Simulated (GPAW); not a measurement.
In3As:

```
CELL_PARAMETERS angstrom
4.67168 0.00000 0.00000
0.00000 4.67168 0.00000
0.00000 0.00000 4.67168
ATOMIC_POSITIONS crystal
In 0.50000 0.50000 0.00000
In 0.50000 0.00000 0.50000
In 0.00000 0.50000 0.50000
As 0.00000 0.00000 0.00000
```

The cell comes from a database or a generator and needn't be the stable form of this composition.

* Program: GPAW 26.7.0
* Task: relaxation of cell and atoms
* Functional: PBEsol
* Dispersion: D3(BJ)+ATM
* Potentials or basis: PAW data sets generated in the run's folder for this functional
* Cutoff: 600 eV
* Basis: pw
* k mesh: 6 × 6 × 6
* Occupations: fermi-dirac, width 0.05 eV
* Spin: no spin polarisation

At the start: pressure -4.7 GPa; volume 25.49 Å³/atom.

Problem. Where does the relaxation end?

Solution. Over 4 steps the energy falls by 40.7 meV/atom and the volume is 22.95 Å³/atom (-10.0 %); space group Pm-3m (No. 221, to 0.05 Å).

Step by step:
```csv
step,energy change (eV),largest force (eV/Å),pressure (GPa),volume (Å³)
1,0.0000,0.0000,-4.75,101.96
2,-0.0233,0.0000,-4.47,101.14
3,-0.1579,0.0000,0.92,90.16
4,-0.1628,0.0000,-0.10,91.79
```

Final structure:
```
In As
1.0
     4.51092    0.00000    0.00000
     0.00000    4.51092    0.00000
     0.00000    0.00000    4.51092
In As
3 1
Direct
  0.50000 0.50000 0.00000
  0.50000 0.00000 0.50000
  0.00000 0.50000 0.50000
  0.00000 0.00000 0.00000
```

Caveat: the real-space grid changes only in steps as the cell moves; pairwise dispersion overbinds metals, which lowers pressure and volume.

Time and hardware: the GPAW run behind this (4 atoms in its input) took 2.8 min on one thread of Arm Neoverse V1. The host was shared, so the time is rough.
